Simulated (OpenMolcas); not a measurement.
# Ni⁴⁺ among point charges: CASSCF and CASPT2 levels and susceptibility, part 2 of 2

Aim: the splitting of the states of Ni⁴⁺ in the field of 4 point charges, its lowest levels with spin-orbit coupling and its magnetic susceptibility.

OpenMolcas 26.06; ANO-RCC-VTZP, DKH2, active space 6 electrons in 5 orbitals (3d), orbitals: per spin and parity. Surroundings: 4 point charges of -1.5 e arranged as a tetrahedron (Td), 2.11 Å from the ion.

## (7) CASPT2: IPEA 0.25, imaginary shift 0.1 (closed shells correlated: 3s 3p)

Input file a.inp:

```
>>> COPY JOB001 $Project.JobIph
&CASPT2
Multistate=5 1 2 3 4 5
NoMult
Frozen=5
IPEA=0.25
Imaginary=0.1
MaxIter=60
WThr=0.0 0.3 0.05
PrWF=0.5
NoMix
>>> COPY JOB002 $Project.JobIph
&CASPT2
Multistate=45 1 2 3 4 5 6 7 8 9 10 11 12 13 14 15 16 17 18 19 20 21 22
23 24 25 26 27 28 29 30 31 32 33 34 35 36 37 38 39 40 41 42 43 44 45
NoMult
Frozen=5
IPEA=0.25
Imaginary=0.1
MaxIter=60
WThr=0.0 0.3 0.05
PrWF=0.5
NoMix
>>> COPY JOB003 $Project.JobIph
&CASPT2
Multistate=50 1 2 3 4 5 6 7 8 9 10 11 12 13 14 15 16 17 18 19 20 21 22
23 24 25 26 27 28 29 30 31 32 33 34 35 36 37 38 39 40 41 42 43 44 45 46
47 48 49 50
NoMult
Frozen=5
IPEA=0.25
Imaginary=0.1
MaxIter=60
WThr=0.0 0.3 0.05
PrWF=0.5
NoMix
```

Log:

```text
Orbital specifications:
      -----------------------

      Symmetry species                           1
                                                 a
      Frozen orbitals                            5
      Inactive orbitals                          4
      Active orbitals                            5
      Secondary orbitals                        45
      Deleted orbitals                           0
      Number of basis functions                 59
Type of calculation                        SS-CASPT2
      Fock operator                              state-specific
      IPEA shift                                 0.25
      Real shift                                 0.00
      Imaginary shift                            0.10
      The input orbitals will be transformed to quasi-canonical
Reference energy:       -1521.0825235131
      E2 (Non-variational):      -0.4561210035
      Shift correction:          -0.0000450254
      E2 (Variational):          -0.4561660288
      Total energy:           -1521.5386895420
      Residual norm:              0.0000004032
      Reference weight:           0.96112
      Contributions to the CASPT2 correlation energy
      Active & Virtual Only:         -0.1240059252
      One Inactive Excited:          -0.2334256444
      Two Inactive Excited:          -0.0986894339
Reference energy:       -1521.0825235131
      E2 (Non-variational):      -0.4561135954
      Shift correction:          -0.0000449943
      E2 (Variational):          -0.4561585897
      Total energy:           -1521.5386821028
      Residual norm:              0.0000004027
      Reference weight:           0.96112
      Contributions to the CASPT2 correlation energy
      Active & Virtual Only:         -0.1239982250
      One Inactive Excited:          -0.2334260990
      Two Inactive Excited:          -0.0986892715
::    CASPT2 Root  1     Total energy:  -1521.53868954
::    CASPT2 Root  2     Total energy:  -1521.53868210
::    CASPT2 Root  3     Total energy:  -1521.53670620
::    CASPT2 Root  4     Total energy:  -1521.53670620
::    CASPT2 Root  5     Total energy:  -1521.53669027
Orbital specifications:
      -----------------------

      Symmetry species                           1
                                                 a
      Frozen orbitals                            5
      Inactive orbitals                          4
      Active orbitals                            5
      Secondary orbitals                        45
      Deleted orbitals                           0
      Number of basis functions                 59
Type of calculation                        SS-CASPT2
      Fock operator                              state-specific
      IPEA shift                                 0.25
      Real shift                                 0.00
      Imaginary shift                            0.10
      The input orbitals will be transformed to quasi-canonical
Reference energy:       -1520.9498518977
      E2 (Non-variational):      -0.4637898531
      Shift correction:          -0.0000446298
      E2 (Variational):          -0.4638344829
      Total energy:           -1521.4136863805
      Residual norm:              0.0000001505
      Reference weight:           0.96058
      Contributions to the CASPT2 correlation energy
      Active & Virtual Only:         -0.1255620066
      One Inactive Excited:          -0.2460672830
      Two Inactive Excited:          -0.0921605635
Reference energy:       -1520.9498518977
      E2 (Non-variational):      -0.4639109311
      Shift correction:          -0.0000446660
      E2 (Variational):          -0.4639555971
      Total energy:           -1521.4138074948
      Residual norm:              0.0000001502
      Reference weight:           0.96056
      Contributions to the CASPT2 correlation energy
      Active & Virtual Only:         -0.1256021075
      One Inactive Excited:          -0.2460852579
      Two Inactive Excited:          -0.0922235656
::    CASPT2 Root  1     Total energy:  -1521.41368638
::    CASPT2 Root  2     Total energy:  -1521.41380749
::    CASPT2 Root  3     Total energy:  -1521.41376131
::    CASPT2 Root  4     Total energy:  -1521.41393859
::    CASPT2 Root  5     Total energy:  -1521.41388913
::    CASPT2 Root  6     Total energy:  -1521.41291953
::    CASPT2 Root  7     Total energy:  -1521.41277473
::    CASPT2 Root  8     Total energy:  -1521.41280640
::    CASPT2 Root  9     Total energy:  -1521.41238911
::    CASPT2 Root 10     Total energy:  -1521.41231977
::    CASPT2 Root 11     Total energy:  -1521.41238119
::    CASPT2 Root 12     Total energy:  -1521.41523718
::    CASPT2 Root 13     Total energy:  -1521.41521440
::    CASPT2 Root 14     Total energy:  -1521.41520615
::    CASPT2 Root 15     Total energy:  -1521.40479359
::    CASPT2 Root 16     Total energy:  -1521.40444131
::    CASPT2 Root 17     Total energy:  -1521.40430069
::    CASPT2 Root 18     Total energy:  -1521.40448328
::    CASPT2 Root 19     Total energy:  -1521.40333497
::    CASPT2 Root 20     Total energy:  -1521.40333452
::    CASPT2 Root 21     Total energy:  -1521.40322182
::    CASPT2 Root 22     Total energy:  -1521.38682332
::    CASPT2 Root 23     Total energy:  -1521.38611008
::    CASPT2 Root 24     Total energy:  -1521.38613997
::    CASPT2 Root 25     Total energy:  -1521.38637507
::    CASPT2 Root 26     Total energy:  -1521.38567128
::    CASPT2 Root 27     Total energy:  -1521.38557556
::    CASPT2 Root 28     Total energy:  -1521.38433838
::    CASPT2 Root 29     Total energy:  -1521.38432866
::    CASPT2 Root 30     Total energy:  -1521.38434038
Orbital specifications:
      -----------------------

      Symmetry species                           1
                                                 a
      Frozen orbitals                            5
      Inactive orbitals                          4
      Active orbitals                            5
      Secondary orbitals                        45
      Deleted orbitals                           0
      Number of basis functions                 59
Type of calculation                        SS-CASPT2
      Fock operator                              state-specific
      IPEA shift                                 0.25
      Real shift                                 0.00
      Imaginary shift                            0.10
      The input orbitals will be transformed to quasi-canonical
Reference energy:       -1520.8839618708
      E2 (Non-variational):      -0.4658762048
      Shift correction:          -0.0000447330
      E2 (Variational):          -0.4659209378
      Total energy:           -1521.3498828086
      Residual norm:              0.0000001051
      Reference weight:           0.96051
      Contributions to the CASPT2 correlation energy
      Active & Virtual Only:         -0.1259841119
      One Inactive Excited:          -0.2509905386
      Two Inactive Excited:          -0.0889015543
Reference energy:       -1520.8839618708
      E2 (Non-variational):      -0.4659026456
      Shift correction:          -0.0000447310
      E2 (Variational):          -0.4659473766
      Total energy:           -1521.3499092473
      Residual norm:              0.0000001050
      Reference weight:           0.96051
      Contributions to the CASPT2 correlation energy
      Active & Virtual Only:         -0.1260002070
      One Inactive Excited:          -0.2510046209
      Two Inactive Excited:          -0.0888978178
::    CASPT2 Root  1     Total energy:  -1521.34988281
::    CASPT2 Root  2     Total energy:  -1521.34990925
::    CASPT2 Root  3     Total energy:  -1521.34974364
::    CASPT2 Root  4     Total energy:  -1521.34978146
::    CASPT2 Root  5     Total energy:  -1521.34979477
::    CASPT2 Root  6     Total energy:  -1521.35089899
::    CASPT2 Root  7     Total energy:  -1521.34843855
::    CASPT2 Root  8     Total energy:  -1521.34842713
::    CASPT2 Root  9     Total energy:  -1521.34846972
::    CASPT2 Root 10     Total energy:  -1521.34888523
::    CASPT2 Root 11     Total energy:  -1521.34883834
::    CASPT2 Root 12     Total energy:  -1521.34877984
::    CASPT2 Root 13     Total energy:  -1521.34912857
::    CASPT2 Root 14     Total energy:  -1521.34644810
::    CASPT2 Root 15     Total energy:  -1521.34647022
::    CASPT2 Root 16     Total energy:  -1521.34650687
::    CASPT2 Root 17     Total energy:  -1521.34364439
::    CASPT2 Root 18     Total energy:  -1521.34359888
::    CASPT2 Root 19     Total energy:  -1521.34320631
::    CASPT2 Root 20     Total energy:  -1521.34332379
::    CASPT2 Root 21     Total energy:  -1521.34317773
::    CASPT2 Root 22     Total energy:  -1521.34088895
::    CASPT2 Root 23     Total energy:  -1521.32099120
::    CASPT2 Root 24     Total energy:  -1521.31584881
::    CASPT2 Root 25     Total energy:  -1521.31584398
::    CASPT2 Root 26     Total energy:  -1521.31381569
::    CASPT2 Root 27     Total energy:  -1521.31381603
::    CASPT2 Root 28     Total energy:  -1521.31379941
::    CASPT2 Root 29     Total energy:  -1521.27303710
::    CASPT2 Root 30     Total energy:  -1521.27283370
```

Time for this run: 23 s (1 thread of Arm Neoverse V1, shared host).

SS-CASPT2: lowest energy less the reference's lowest, -0.4562 hartree; reference weights 0.950 to 0.961.

Spin-free states, with their symmetry labels:

| state | degeneracy | E (cm-1) | free-ion L (%) |
| --- | --- | --- | --- |
| 5E | 2 | 0 | D (100) |
| 5T2 | 3 | 436 | D (100) |
| 3T1 | 3 | 27098 | P (95) |
| 3E | 2 | 27384 | H (100) |
| 3T1 | 3 | 27420 | H (100) |
| 3T2 | 3 | 27621 | H (100) |
| 3T1 | 3 | 27725 | H (100) |
| 3A2 | 1 | 29386 | F (100) |
| 3T2 | 3 | 29470 | F (100) |
| 3T1 | 3 | 29714 | F (95) |
| 3A1 | 1 | 33330 | G (100) |
| 3T1 | 3 | 33465 | G (100) |
| 3E | 2 | 33593 | G (100) |
| 3T2 | 3 | 33876 | G (100) |
| 1A2 | 1 | 41214 | I (100) |
| 1E | 2 | 41435 | I (100) |
| 1T2 | 3 | 41462 | I (100) |
| 1A1 | 1 | 41603 | I (97) |
| 1T1 | 3 | 41668 | I (99) |
| 3E | 2 | 41722 | D (100) |
| 1T2 | 3 | 41753 | I (100) |
| 3T2 | 3 | 41933 | D (100) |
| 1T2 | 3 | 42185 | G (99) |
| 1E | 2 | 42812 | G (100) |

With spin-orbit coupling:

```tsv
E (cm-1)	Degeneracy	Label	2S+1
0	1	A1	5
34	3	T1	5
63	2	E	5
150	3	T2	5
700	1	A2	5
920	3	T2	5
1100	3	T1	5
1510	2	E	5
1640	3	T2	5
1950	3	T1	5
2130	1	A1	5
26640	2	E	3
26650	3	T2	3
27700	1	A1	3
27710	3	T1	3
27720	3	T2	3
27900	1	A2	3
27950	3	T2	3
27970	2	E	3
28080	3	T1	3
28140	2	E	3
28280	3	T2	3
28290	3	T2	3
28320	3	T1	3
```

Powder χT (cm³ K/mol): 0.46 at 2 K, 1.15 at 5 K, 2.27 at 10 K, 3.82 at 20 K, 5.01 at 50 K, 5.36 at 100 K, 5.46 at 150 K, 5.50 at 200 K, 5.52 at 250 K, 5.52 at 300 K.

## (8) The methods side by side

A. CASSCF
B. SS-CASPT2, IPEA 0.25, imaginary shift 0.1 (closed shells correlated: 3s 3p)

| method | ground state | first state of that spin (cm-1) | first gap with spin-orbit (cm-1) | χT at 300 K |
| --- | --- | --- | --- | --- |
| A | 5E | 5T2 418.6 | 33.1 | 5.53 |
| B | 5E | 5T2 435.6 | 34.2 | 5.52 |

## (9) Summary of results

This closing draws on all 2 parts.

```
                                            quantity                                                                        value
                                              method  SS-CASPT2, IPEA 0.25, imaginary shift 0.1 (closed shells correlated: 3s 3p)
                              spin-free ground state                                               5E, 2-fold in its orbital part
first state of the same spin within the active space                                                              5T2 at 436 cm⁻¹
                                        lowest level                                                                    1-fold A1
                                          next level                                                                    34.2 cm⁻¹
                                         χT at 300 K                                                               5.52 cm³ K/mol
                           effective moment at 300 K                                                                      6.65 μB
```

Cost by method:

| method | time of its own steps | time with the reference |
| --- | --- | --- |
| A. CASSCF | 25 s | 25 s |
| B. SS-CASPT2, IPEA 0.25, imaginary shift 0.1, +3s 3p | 23 s | 48 s |

Times are of one thread on a shared host.

In words: The spin-free ground state (5E) comes to 100 % from free-ion D terms and keeps the highest spin of the shell. χT at 300 K is 5.52, against 3.01 cm³ K/mol for the spin alone, so orbital moment adds to it. An active space of the d shell alone favours high spin; real ions in strong fields can be low spin. CASPT2 does not keep the components of a term degenerate, and the means are used. An orbital doublet at a regular site is open to a Jahn-Teller distortion, which this geometry leaves out. The field of point charges can differ much from that of real complexes. Point charges carry no covalency, so the field is a model and not that of real ligands.
